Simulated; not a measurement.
# TaN: a N vacancy, part 2 of 4

What does a N vacancy do to the electrons of TaN? The defect is relaxed in a supercell and its densities are compared with the perfect crystal's.

DFT PBE, scalar-relativistic, plane waves, PAW. The steps go on from the part before.

**4. The neutral defect**

input.yaml reads:

```yaml
crystal:
  lattice:
    - [-4.572, 2.639645, 4.918]
    - [4.572, -2.639645, 4.918]
    - [4.572, 7.918936, -4.918]
  atoms:
    - { symbol: Ta, position: [-0.021556631, 0.0115717021, -0.0029667846], spin: 0.2 }
    - { symbol: Ta, position: [0.4739688178, 0.5035742927, -0.004885216] }
    - { symbol: Ta, position: [0.3233307858, 0.8805313355, 0.1663839794], spin: 0.2 }
    - { symbol: Ta, position: [0.8649922131, 0.3213538461, 0.1666789228] }
    - { symbol: Ta, position: [0.6458646803, 0.6753744707, 0.3383970036] }
    - { symbol: Ta, position: [0.1481325108, 0.1811670604, 0.3359469387], spin: 0.2 }
    - { symbol: Ta, position: [0.0229610212, 0.4857723492, 0.5025298757] }
    - { symbol: Ta, position: [0.5239917087, -0.0153751274, 0.5024609786] }
    - { symbol: Ta, position: [0.3108618698, 0.347261094, 0.6679434267] }
    - { symbol: Ta, position: [0.8096114972, 0.8460030429, 0.6654337651] }
    - { symbol: Ta, position: [0.687103752, 0.149958588, 0.8309815476] }
    - { symbol: Ta, position: [0.1884116191, 0.6488640805, 0.8311143474] }
    - { symbol: Ta, position: [0.2679125839, 0.2321937848, 0.0152053939], spin: 0.2 }
    - { symbol: Ta, position: [0.7632917068, 0.7270135079, 0.0045215273] }
    - { symbol: Ta, position: [0.5887117577, 0.1006152235, 0.1668028014], spin: 0.2 }
    - { symbol: Ta, position: [0.075332828, 0.6099981062, 0.166584559] }
    - { symbol: Ta, position: [0.9256350258, 0.8894915136, 0.3290276891] }
    - { symbol: Ta, position: [0.4200646109, 0.3844218856, 0.3189370349], spin: 0.2 }
    - { symbol: Ta, position: [0.2351934211, 0.7724550187, 0.500684495] }
    - { symbol: Ta, position: [0.7324498455, 0.2666333295, 0.4942072123] }
    - { symbol: Ta, position: [0.5969120602, 0.5606138955, 0.6670369328] }
    - { symbol: Ta, position: [0.0966602614, 0.0603838239, 0.6665452247] }
    - { symbol: Ta, position: [0.9009985119, 0.4381548339, 0.8322300166] }
    - { symbol: Ta, position: [0.4048183805, 0.9389348262, 0.8390324426] }
    - { symbol: "N", position: [0.7710445954, 0.6030249589, 0.1667341478] }
    - { symbol: "N", position: [0.6342353271, 0.9627014113, 0.3278342867] }
    - { symbol: "N", position: [0.1427162138, 0.4797149173, 0.3359014123] }
    - { symbol: "N", position: [0.9405752183, 0.774719065, 0.4996250119] }
    - { symbol: "N", position: [0.4431421501, 0.2778181028, 0.5008715208] }
    - { symbol: "N", position: [0.3074527769, 0.6437938143, 0.6662678246] }
    - { symbol: "N", position: [0.8078054808, 0.1441115677, 0.6670425096] }
    - { symbol: "N", position: [0.6076509725, 0.4416574997, 0.8338793348] }
    - { symbol: "N", position: [0.1091431029, 0.94378761, 0.8326593856] }
    - { symbol: "N", position: [0.9734904965, 0.3104884345, -0.0026098638] }
    - { symbol: "N", position: [0.4733784425, 0.8015927366, 0.0055948864] }
    - { symbol: "N", position: [0.3611461215, 0.5478286913, 0.1668693321] }
    - { symbol: "N", position: [0.8772896934, 0.0214707911, 0.166581218] }
    - { symbol: "N", position: [0.7291536016, 0.3900113651, 0.3327810984] }
    - { symbol: "N", position: [0.2271957441, 0.8960123888, 0.3382829954] }
    - { symbol: "N", position: [0.0238370374, 0.1876198738, 0.4993710979] }
    - { symbol: "N", position: [0.5213839114, 0.6867622815, 0.5001655581] }
    - { symbol: "N", position: [0.3918885244, 0.0567669524, 0.6694378115] }
    - { symbol: "N", position: [0.8891038794, 0.5541264771, 0.6637772237] }
    - { symbol: "N", position: [0.690939196, 0.8547947639, 0.8339691793] }
    - { symbol: "N", position: [0.1881194912, 0.3530430544, 0.8333536856] }
    - { symbol: "N", position: [0.0551541558, 0.7240770651, -0.005241042] }
    - { symbol: "N", position: [0.5627651855, 0.2236849847, 0.0005661138] }
magnetization:
  spin_polarized: true
basis:
  ecutwfc: 420
  fft_grid_basis: typed
kpoints:
  mp_grid: { grid: [2, 2, 2] }
hamiltonian:
  xc: pbe
  pseudopotentials: { kind: paw }
scf:
  occupations: { method: gaussian, width: 0.05 }
output:
  forces: true
  stress: false
  eigenvalues: true
  bader: true
  write_density: true
  volumetric_format: npy
  populations: true
```

The run is started by

```console
> dft run input.yaml --threads 8 --pin off --max-ram 16384MiB --backend cpu --events-out ev --progress --plain --runs-dir out
```

The log of the run:

```text
Warning: RAYON_NUM_THREADS=8 ignored (pool sized by the plan → 8); use --threads N
Engine: dft, aarch64-unknown-linux-gnu
Pseudopotentials: kind: paw
Pseudopotential: Ta, paw, valence charge 13, recommended cutoff 420 eV (normal), Ta.paw
Pseudopotential: N, paw, valence charge 5, recommended cutoff 420 eV (normal), N.paw
Functional definition: PBE
  parameter kappa = 0.804
  parameter beta = 0.06672455060314922
  exchange = pbe_x(kappa = kappa, mu = beta*pi^2/3)
  correlation = pbe_c(beta = beta)
Crystal: 47 atoms, lattice volume = 474.821 Å³
Basis set: ecut = 420 eV, 9315 PW (Γ), exchange–correlation on 100×100×144 points (8 copies of the dense FFT grid, shifted against one another)
Bands: 262, of which v1, the nominal top of the filled ones, is band 214 counted from 1 (213 counted from 0)
Symmetry: 1 space group operations
Space group: P1 (ITA 1), of the structure as read, at distance tolerance 7.8e-5 Å
Magnetic group: BNS 1.1 (UNI 1), of the structure as read, at distance tolerance 7.8e-5 Å
k-points: 8
Non-local potential: Ta, projectors of the file, l = 0: 3, l = 1: 2, l = 2: 2, l = 3: 1
Non-local potential: N, projectors of the file, l = 0: 2, l = 1: 2, l = 2: 1
PAW form: soft (Blöchl's): semilocal exchange-correlation on the pseudo side does not see the compensation charge
PAW one-centre angular grid: Ta, 590 points (default); XC on 64 Gauss nodes
PAW one-centre angular grid: N, 110 points (default); XC on 64 Gauss nodes
Initial density: superposition of atomic densities (chi_scale 0.1, normalization cell, long waves kept (reshape's long-wave potential 0.28 eV rms))
Starting moments: Σ|m| = 1.2 μB on 6 of 47 sites
Initial wavefunctions: pseudopotential atomic-orbital guess
Functional: x = pbe(κ = 0.804, μ = 0.2195149727645171), c = pbe(β = 0.06672455060314922)
SCF iter   1: F=—  HF=-247223.447096 eV  |F-HF|=—  |Δ(HF+E_count)|=         —  Δρ=3.37e-2 (↑3.30e-2 ↓3.37e-2)  dr2=3.65e1  dr2_m=2.91e-2  M=0.171 μB ∫|m|=0.224 μB  β_m=0.30  ethr=3.10e-3  ⟨swp⟩=6.0  Hψ=15426  notcnv=0  defer=272
Mixer restart at iter 1: flushing history
preconditioner: auto → Kerker (q_TF=auto, 2.680 Å⁻¹)  [metal: Δε(μ)=0.011 eV  Ē_g=10.089 eV  σ=0.050 eV  W_gap=0.13  n_scr=154 (ndim 8)  ℏωp=26.1 eV  f_vac=0.000  D(μ)=20.07/eV (n_scr^D=172)]
spin=Collinear: Kerker preconditioning applied to the charge; magnetization (m = ρ↑ − ρ↓) channel mixes plain (no charge-response kernel on spin).
SCF iter   2: F=—  HF=-247222.741747 eV  |F-HF|=—  |Δ(HF+E_count)|=   7.05e-1  Δρ=2.47e-2 (↑2.40e-2 ↓2.47e-2)  dr2=2.30e1  dr2_m=1.54e-2  M=0.126 μB ∫|m|=0.180 μB  β_m=0.64  ethr=3.10e-3  ⟨swp⟩=2.0  Hψ=4880  notcnv=0  defer=565
SCF iter   3: F=—  HF=-247221.500784 eV  |F-HF|=—  |Δ(HF+E_count)|=    1.24e0  Δρ=7.44e-3 (↑7.31e-3 ↓7.44e-3)  dr2=4.37e0  dr2_m=2.75e-4  M=0.018 μB ∫|m|=0.046 μB  β_m=0.70  ethr=3.10e-3  ⟨swp⟩=3.0  Hψ=5835  notcnv=0  defer=634
SCF iter   4: F=—  HF=-247220.529219 eV  |F-HF|=—  |Δ(HF+E_count)|=   9.72e-1  Δρ=3.00e-3 (↑2.96e-3 ↓3.00e-3)  dr2=1.86e-1  dr2_m=1.38e-4  M=-0.004 μB ∫|m|=0.012 μB  β_m=0.84  ethr=1.02e-3  ⟨swp⟩=2.4  Hψ=5392  notcnv=0  defer=628
SCF iter   5: F=—  HF=-247220.902926 eV  |F-HF|=—  |Δ(HF+E_count)|=   3.74e-1  Δρ=1.50e-3 (↑1.49e-3 ↓1.50e-3)  dr2=8.66e-2  dr2_m=1.47e-6  M=0.000 μB ∫|m|=0.003 μB  β_m=0.92  ethr=4.35e-5  ⟨swp⟩=2.0  Hψ=5826  notcnv=0  defer=628
SCF iter   6: F=—  HF=-247220.902332 eV  |F-HF|=—  |Δ(HF+E_count)|=   5.94e-4  Δρ=6.83e-4 (↑6.83e-4 ↓6.82e-4)  dr2=1.71e-2  dr2_m=4.07e-7  M=-0.000 μB ∫|m|=0.001 μB  β_m=0.85  ethr=2.03e-5  ⟨swp⟩=2.0  Hψ=5732  notcnv=0  defer=628
SCF iter   7: F=—  HF=-247220.900190 eV  |F-HF|=—  |Δ(HF+E_count)|=   2.14e-3  Δρ=1.84e-4 (↑1.84e-4 ↓1.83e-4)  dr2=2.02e-3  dr2_m=1.23e-7  M=-0.000 μB ∫|m|=0.001 μB  β_m=0.90  ethr=4.00e-6  ⟨swp⟩=2.0  Hψ=6032  notcnv=0  defer=628
SCF iter   8: F=—  HF=-247220.900221 eV  |F-HF|=—  |Δ(HF+E_count)|=   3.11e-5  Δρ=7.91e-5 (↑7.91e-5 ↓7.88e-5)  dr2=2.46e-4  dr2_m=8.46e-9  M=-0.000 μB ∫|m|=0.000 μB  β_m=0.89  ethr=4.74e-7  ⟨swp⟩=2.0  Hψ=5590  notcnv=0  defer=628
SCF iter   9: F=—  HF=-247220.900213 eV  |F-HF|=—  |Δ(HF+E_count)|=   8.08e-6  Δρ=2.20e-5 (↑2.20e-5 ↓2.18e-5)  dr2=1.71e-5  dr2_m=1.33e-9  M=-0.000 μB ∫|m|=0.000 μB  β_m=0.94  ethr=5.75e-8  ⟨swp⟩=2.0  Hψ=6010  notcnv=0  defer=628
SCF iter  10: F=—  HF=-247220.900192 eV  |F-HF|=—  |Δ(HF+E_count)|=   2.11e-5  Δρ=7.57e-6 (↑7.57e-6 ↓7.47e-6)  dr2=3.31e-6  dr2_m=9.22e-11  M=-0.000 μB ∫|m|=0.000 μB  β_m=0.97  ethr=4.00e-9  ⟨swp⟩=2.0  Hψ=6072  notcnv=0  defer=628
SCF iter  11: F=—  HF=-247220.900192 eV  |F-HF|=—  |Δ(HF+E_count)|=   4.32e-7  Δρ=4.27e-6 (↑4.25e-6 ↓4.27e-6)  dr2=8.39e-7  dr2_m=5.40e-12  M=-0.000 μB ∫|m|=0.000 μB  β_m=0.88  ethr=7.76e-10  ⟨swp⟩=2.0  Hψ=5828  notcnv=0  defer=628
SCF iter  12: F=—  HF=-247220.900192 eV  |F-HF|=—  |Δ(HF+E_count)|=   1.22e-7  Δρ=1.91e-6 (↑1.91e-6 ↓1.91e-6)  dr2=1.44e-7  dr2_m=1.60e-12  M=0.000 μB ∫|m|=0.000 μB  β_m=0.94  ethr=1.96e-10  ⟨swp⟩=2.0  Hψ=5976  notcnv=0  defer=628
SCF iter  13: F=—  HF=-247220.900192 eV  |F-HF|=—  |Δ(HF+E_count)|=   2.37e-8  Δρ=7.89e-7 (↑7.89e-7 ↓7.89e-7)  dr2=2.91e-8  dr2_m=2.93e-13  M=-0.000 μB ∫|m|=0.000 μB  β_m=0.97  ethr=3.37e-11  ⟨swp⟩=2.0  Hψ=7476  notcnv=0  defer=628
SCF iter  14: F=-247220.900192 eV  HF=-247220.900192 eV  |F-HF|=1.40e-8  |Δ(HF+E_count)|=   2.07e-9  Δρ=5.41e-7 (↑5.40e-7 ↓5.41e-7)  dr2=1.54e-8  dr2_m=2.35e-14  M=-0.000 μB ∫|m|=0.000 μB  ethr=6.80e-12  ⟨swp⟩=10.9  Hψ=17851  notcnv=0
SCF 1 converged in 14 iterations: F = -247220.900192 eV  dr2 = 1.54e-8
WARN: the starting moments were not kept: the SCF closed with an absolute magnetisation of 4.2e-7 μB, where they sum to 1.2 μB in size (6 sites). That is at most 0.1 of that sum. Measured as dr2_m measures the in/out step, that magnetisation stands 2.3e-15 eV from none, at or under the dr2_threshold of 1.0e-7 eV: it is no larger than a step whose dr2_m would equal this threshold. The system may hold no moment; this SCF shows only that its start led to no more than that. To try another start: raise the starting moments (crystal.atoms[].spin, magnetization.per_species, magnetization.initial_magnetization, or on a non-collinear deck that types none of these the spinor_matrix: blocks that start its atoms; where the total moment is fixed, keep their sum and leave initial_magnetization as it is; typed ones take the place of any that the run laid by itself, positive ones on a crystal's lanthanoids without a Hubbard term where scf.initial_density.shell_occupations: [] is typed) or, if the notice of its spin-set hold's release reads "site moments contracting" or "site moments show no strong build", lengthen the hold (scf.mixing.spin_hold: { on: { confirm: 4 } }). Each may lead to a state that holds a moment. A second SCF, from the converged charge density, with the starting moments and any scf.initial_density.shell_occupations laid on it anew, would have followed, and was not run: the deck does not ask for one (magnetization.retry_lost_moments is false, the default). To let it run, set magnetization.retry_lost_moments: true and run the deck again, where that key's refused combinations let it; where memory then withholds it, that run's warning says so.
SCF converged after 14 iterations
Magnetization: -0.0000 μB (213.5000 up, 213.5000 down)
Absolute magnetization: 0.0000 μB (∫|ρ↑−ρ↓|, with the PAW one-centre terms)
Spin contamination: 0.0000 ħ² per cell (⟨S²⟩ above its minimum at these occupations)
Per-site moments (μB) at R_I (Å): [(4.4348574957503014e-9, 0.864522853424017), (-1.3974454761696015e-8, 0.8736696535495028), (-1.1220815584230542e-9, 0.8612212390781465), (-5.777698756477994e-9, 0.8763969022878393), (-1.0217652556642621e-8, 0.8733188797719701), (3.3025464171282995e-9, 0.8645323085137421), (-1.5155543754830697e-10, 0.8805878104555456), (-6.2300319317763166e-9, 0.8822640072510987), (1.190842516126467e-9, 0.8856394492536767), (3.0708856526075965e-9, 0.8854494123917125), (-1.0235922828358043e-9, 0.8812755913437311), (-4.220718757408088e-9, 0.8829516945088521), (8.506742903500427e-9, 0.9012838974007716), (-2.401137670609582e-9, 0.8807718580450848), (4.841069352954828e-9, 0.8852656804454928), (5.1593839589034735e-9, 0.882943555249302), (-2.106038223744456e-9, 0.8814895596612506), (9.381088047170553e-9, 0.9011213227920684), (8.634918754721477e-10, 0.8759110910906778), (-5.675194838904622e-9, 0.8732900608429777), (-4.4386263609795315e-9, 0.8757084614601451), (-9.402736038068746e-9, 0.8756255309903807), (1.5346566099439481e-9, 0.8761456993060102), (-7.733827835913272e-9, 0.8728640212379102), (-2.7984568882471318e-9, 0.8807718580450848), (-4.440867106490692e-9, 0.8733188797719701), (-5.835252382649979e-9, 0.8763969022878393), (-2.60289522254144e-9, 0.8759110910906778), (-2.1595717804910383e-9, 0.8732900608429777), (-1.642347788912757e-9, 0.8815484676347998), (-1.3680170856131153e-9, 0.8821574471437695), (-2.3989620978734183e-9, 0.8761456993060102), (-2.45422130215557e-9, 0.8728640212379102), (-6.1334303727162665e-9, 0.8766535944582556), (-3.764928940092712e-9, 0.8736696535495028), (-5.698228648064802e-9, 0.8799173054082873), (-3.311768265222076e-9, 0.864522853424017), (-1.4154822737521563e-9, 0.8791920637215641), (-5.496168222547349e-9, 0.8613863112155806), (-2.5026983625192457e-9, 0.8832966846336473), (-1.8558121238839885e-9, 0.8779421691932225), (-4.371117327264122e-10, 0.8756255309903807), (-1.7092460147481812e-9, 0.8757084614601451), (-2.1348157203691726e-9, 0.8835131481280356), (-6.904469122271139e-10, 0.8772073482121184), (-5.622352605311248e-9, 0.8612212390781465), (-1.7243342593893498e-9, 0.8791075548165311)]
Free energy (F): -247220.900192 eV
Harris-Foulkes:  -247220.900192 eV  (|F-HF|=1.40e-8)
Internal energy: -247220.886199 eV  (E = F + TS)
E sigma→0 (E₀):  -247220.893195 eV
Entropy (-TS):   -0.013993 eV (-0.298 meV/atom)
Fermi energy:    22.188757 eV
--- Per-component energies (eV) ---
  E_band       = -539.356264
  E_kinetic    = 12099.717233
  E_local      = -13951.585267  (includes V_loc(G=0)·N_el)
  E_nonlocal   = 1456.097002
  E_hartree    = 4923.909447
  E_xc         = -6717.876006
  E_vxc        = -6778.731617  (∫ρ·V_xc dr)
  E_paw        = -204495.906976  (= ΣΔE_a)
  E_vpaw       = -3212.679879  (= ΣTr[D̂ρ^β])
  E_aug_tail   = 0.006374  (compensation charges beyond the density's cutoff)
  E_ewald      = -40535.248006
  E_smearing   = -0.013993  (= −TS)
  E_closure    = 0.000000  (closes the sum)
  Σ components = -247220.900192   (vs F -247220.900192, Δ=0.00e0)
--- Forces (eV/Å), atoms counted from 1 ---
  atom   1  Ta     0.00746592    -0.01469532    -0.01765997
  atom   2  Ta    -0.00527796    -0.00875582     0.01730693
  atom   3  Ta    -0.00508114     0.01373833     0.01946694
  atom   4  Ta     0.00186906    -0.00403394    -0.00909236
  atom   5  Ta     0.00431624     0.00534927     0.01106112
  atom   6  Ta     0.02011023     0.00082254    -0.01705960
  atom   7  Ta    -0.00309865     0.01382268    -0.00192026
  atom   8  Ta    -0.00210584     0.00994613     0.00343995
  atom   9  Ta     0.00886978     0.00353414     0.00463062
  atom  10  Ta     0.00201438    -0.00757969     0.00247567
  atom  11  Ta    -0.00986538    -0.00743458    -0.00803001
  atom  12  Ta    -0.01477588    -0.00922446     0.00020269
  atom  13  Ta     0.00993415     0.00766304    -0.00478411
  atom  14  Ta    -0.00170548     0.01960116     0.00314488
  atom  15  Ta     0.00254080     0.00439014    -0.02437552
  atom  16  Ta     0.00943862    -0.00111046    -0.00917126
  atom  17  Ta    -0.02549648    -0.01710432     0.00144916
  atom  18  Ta    -0.00630285    -0.01553856    -0.01635228
  atom  19  Ta    -0.00520808    -0.00307890     0.00472224
  atom  20  Ta     0.00758247    -0.01010813    -0.00684863
  atom  21  Ta    -0.00218878    -0.01055173     0.00268648
  atom  22  Ta     0.00240208     0.00781402     0.00462431
  atom  23  Ta     0.00645407     0.01647285     0.00178965
  atom  24  Ta     0.01156009    -0.00878098     0.00194173
  atom  25  N      0.00642883    -0.00350615    -0.00271529
  atom  26  N      0.00288367     0.01028950     0.00190855
  atom  27  N     -0.00308717    -0.00134388    -0.00345407
  atom  28  N      0.00057821     0.00685994     0.00542840
  atom  29  N     -0.00794631     0.00230158    -0.00202840
  atom  30  N      0.00129518    -0.00191352     0.00135134
  atom  31  N      0.00071321    -0.00136757     0.00392851
  atom  32  N     -0.00550710     0.00011986     0.00796773
  atom  33  N     -0.00587226     0.00266677    -0.00408790
  atom  34  N     -0.00132273     0.00306643    -0.00597981
  atom  35  N     -0.00484499    -0.00956978     0.00066414
  atom  36  N     -0.00616346    -0.00248856    -0.00364520
  atom  37  N     -0.01149088     0.01390555     0.00563860
  atom  38  N     -0.00311858     0.01079466     0.00571675
  atom  39  N      0.00358083    -0.00145404     0.00420007
  atom  40  N     -0.00141530    -0.01293855     0.00902313
  atom  41  N     -0.00424275     0.00014338    -0.00047812
  atom  42  N      0.00787116    -0.00477691    -0.00385530
  atom  43  N      0.00912868     0.00178651    -0.00426396
  atom  44  N      0.00587132     0.00607169     0.00815736
  atom  45  N      0.00565135     0.00041898    -0.00054102
  atom  46  N      0.00396770    -0.00237867     0.00658759
  atom  47  N     -0.00648828    -0.00180109     0.00679048
  max |Σ_I F_I| component: 7.83e-5 eV/Å
--- Band table (eV; the first three rows and the last of 16) ---
[... 4 lines left out ...]
--- Löwdin populations: 47 sites ---
  site symbol       q [e]    m [muB]
     0     Ta     12.3881     0.0000
     1     Ta     12.1566    -0.0000
     2     Ta     12.3179    -0.0000
     3     Ta     12.2534    -0.0000
     4     Ta     12.1562    -0.0000
     5     Ta     12.3882     0.0000
     6     Ta     12.2435    -0.0000
     7     Ta     12.2783    -0.0000
     8     Ta     12.2987     0.0000
     9     Ta     12.2996     0.0000
    10     Ta     12.2442    -0.0000
    11     Ta     12.2813    -0.0000
    12     Ta     12.4238     0.0000
    13     Ta     12.2704    -0.0000
    14     Ta     12.3831     0.0000
    15     Ta     12.2686     0.0000
    16     Ta     12.2707    -0.0000
    17     Ta     12.4237     0.0000
    18     Ta     12.2456     0.0000
    19     Ta     12.2382    -0.0000
    20     Ta     12.2236    -0.0000
    21     Ta     12.2226    -0.0000
    22     Ta     12.2453     0.0000
    23     Ta     12.2363    -0.0000
    24      N      5.6819    -0.0000
    25      N      5.6915    -0.0000
    26      N      5.6695    -0.0000
    27      N      5.6719    -0.0000
    28      N      5.6718    -0.0000
    29      N      5.6697    -0.0000
    30      N      5.6695    -0.0000
    31      N      5.6721    -0.0000
    32      N      5.6714    -0.0000
    33      N      5.6697    -0.0000
    34      N      5.6912    -0.0000
    35      N      5.7277    -0.0000
    36      N      5.6637    -0.0000
    37      N      5.6822    -0.0000
    38      N      5.6579    -0.0000
    39      N      5.6838    -0.0000
    40      N      5.6780    -0.0000
    41      N      5.6724    -0.0000
    42      N      5.6723    -0.0000
    43      N      5.6834    -0.0000
    44      N      5.6782    -0.0000
    45      N      5.6572    -0.0000
    46      N      5.6826    -0.0000
  spilling = 0.003916 (of n_electrons = 427.000000)
--- Bader charges: 47 sites ---
  site symbol  charge [e]  shift [e]    m [muB]
     0     Ta      1.3699     0.0008     0.0000
     1     Ta      1.8270     0.0010     0.0000
     2     Ta      1.4490     0.0000     0.0000
     3     Ta      1.6629     0.0005     0.0000
     4     Ta      1.8277     0.0011     0.0000
     5     Ta      1.3702     0.0007     0.0000
     6     Ta      1.6737     0.0007     0.0000
     7     Ta      1.6151     0.0004     0.0000
     8     Ta      1.5877     0.0003     0.0000
     9     Ta      1.5871     0.0003     0.0000
    10     Ta      1.6724     0.0007     0.0000
    11     Ta      1.6103     0.0003     0.0000
    12     Ta      1.2300     0.0010     0.0000
    13     Ta      1.6497     0.0007     0.0000
    14     Ta      1.2926     0.0004     0.0000
    15     Ta      1.6289     0.0001     0.0000
    16     Ta      1.6481     0.0007     0.0000
    17     Ta      1.2315     0.0010     0.0000
    18     Ta      1.6930     0.0011     0.0000
    19     Ta      1.6880     0.0004     0.0000
    20     Ta      1.7124     0.0009     0.0000
    21     Ta      1.7144     0.0009     0.0000
    22     Ta      1.6933     0.0011     0.0000
    23     Ta      1.6913     0.0005     0.0000
    24      N     -1.6463     0.0003     0.0000
    25      N     -1.6760     0.0000     0.0000
    26      N     -1.6596     0.0006     0.0000
    27      N     -1.6610     0.0008     0.0000
    28      N     -1.6483     0.0002     0.0000
    29      N     -1.6485     0.0007     0.0000
    30      N     -1.6490     0.0007     0.0000
    31      N     -1.6608     0.0007     0.0000
    32      N     -1.6481     0.0002     0.0000
    33      N     -1.6595     0.0006     0.0000
    34      N     -1.6760     0.0000     0.0000
    35      N     -1.6634     0.0004     0.0000
    36      N     -1.6812     0.0013     0.0000
    37      N     -1.6657     0.0004     0.0000
    38      N     -1.6743     0.0012     0.0000
    39      N     -1.6461     0.0003     0.0000
    40      N     -1.6312     0.0003     0.0000
    41      N     -1.6570     0.0006     0.0000
    42      N     -1.6568     0.0006     0.0000
    43      N     -1.6457     0.0003     0.0000
    44      N     -1.6309     0.0003     0.0000
    45      N     -1.6746     0.0012     0.0000
    46      N     -1.6659     0.0004     0.0000
  estimated error of the sums over rays = 8.9e-4 e
```

Wall time 3.9 min (8 threads of Arm Neoverse N1, shared host); peak memory 4.8 GiB.

Density of the defect cell less that of the perfect one in a lattice plane of the grid's cell (edges 7.22 and 7.22 Å, at 0.166 of the third edge), which holds Ta and N.

Ten even steps from '0' (-3.39 e/Å³) to '9' (2.46 e/Å³):
```
555556899976555555566766
555567875665555555556665
555556656544555555555555
555555434224555555555555
666655321245555555555556
788765544555555555544556
875665555555555566543456
655545566555555567654456
556435666555555567765555
432345565545555556665555
554555555555555555544555
555555555555555555324566
655555555555555554246578
655555555666555554345588
655555555556666555456787
555554323455667765556666
555553100355666676555555
555553001355555566554445
555554323455456555555555
555555566665433455566666
```
Columns run along the first of these edges and rows up along the second, over one cell in 24 and 20 even steps from the bottom left corner. Atoms in the plane (fractional): Ta at (0.32, 0.88), Ta at (0.86, 0.32), Ta at (0.59, 0.10), Ta at (0.08, 0.61), N at (0.77, 0.60), N at (0.36, 0.55), N at (0.88, 0.02).

(Continued in part 3 of 4.)
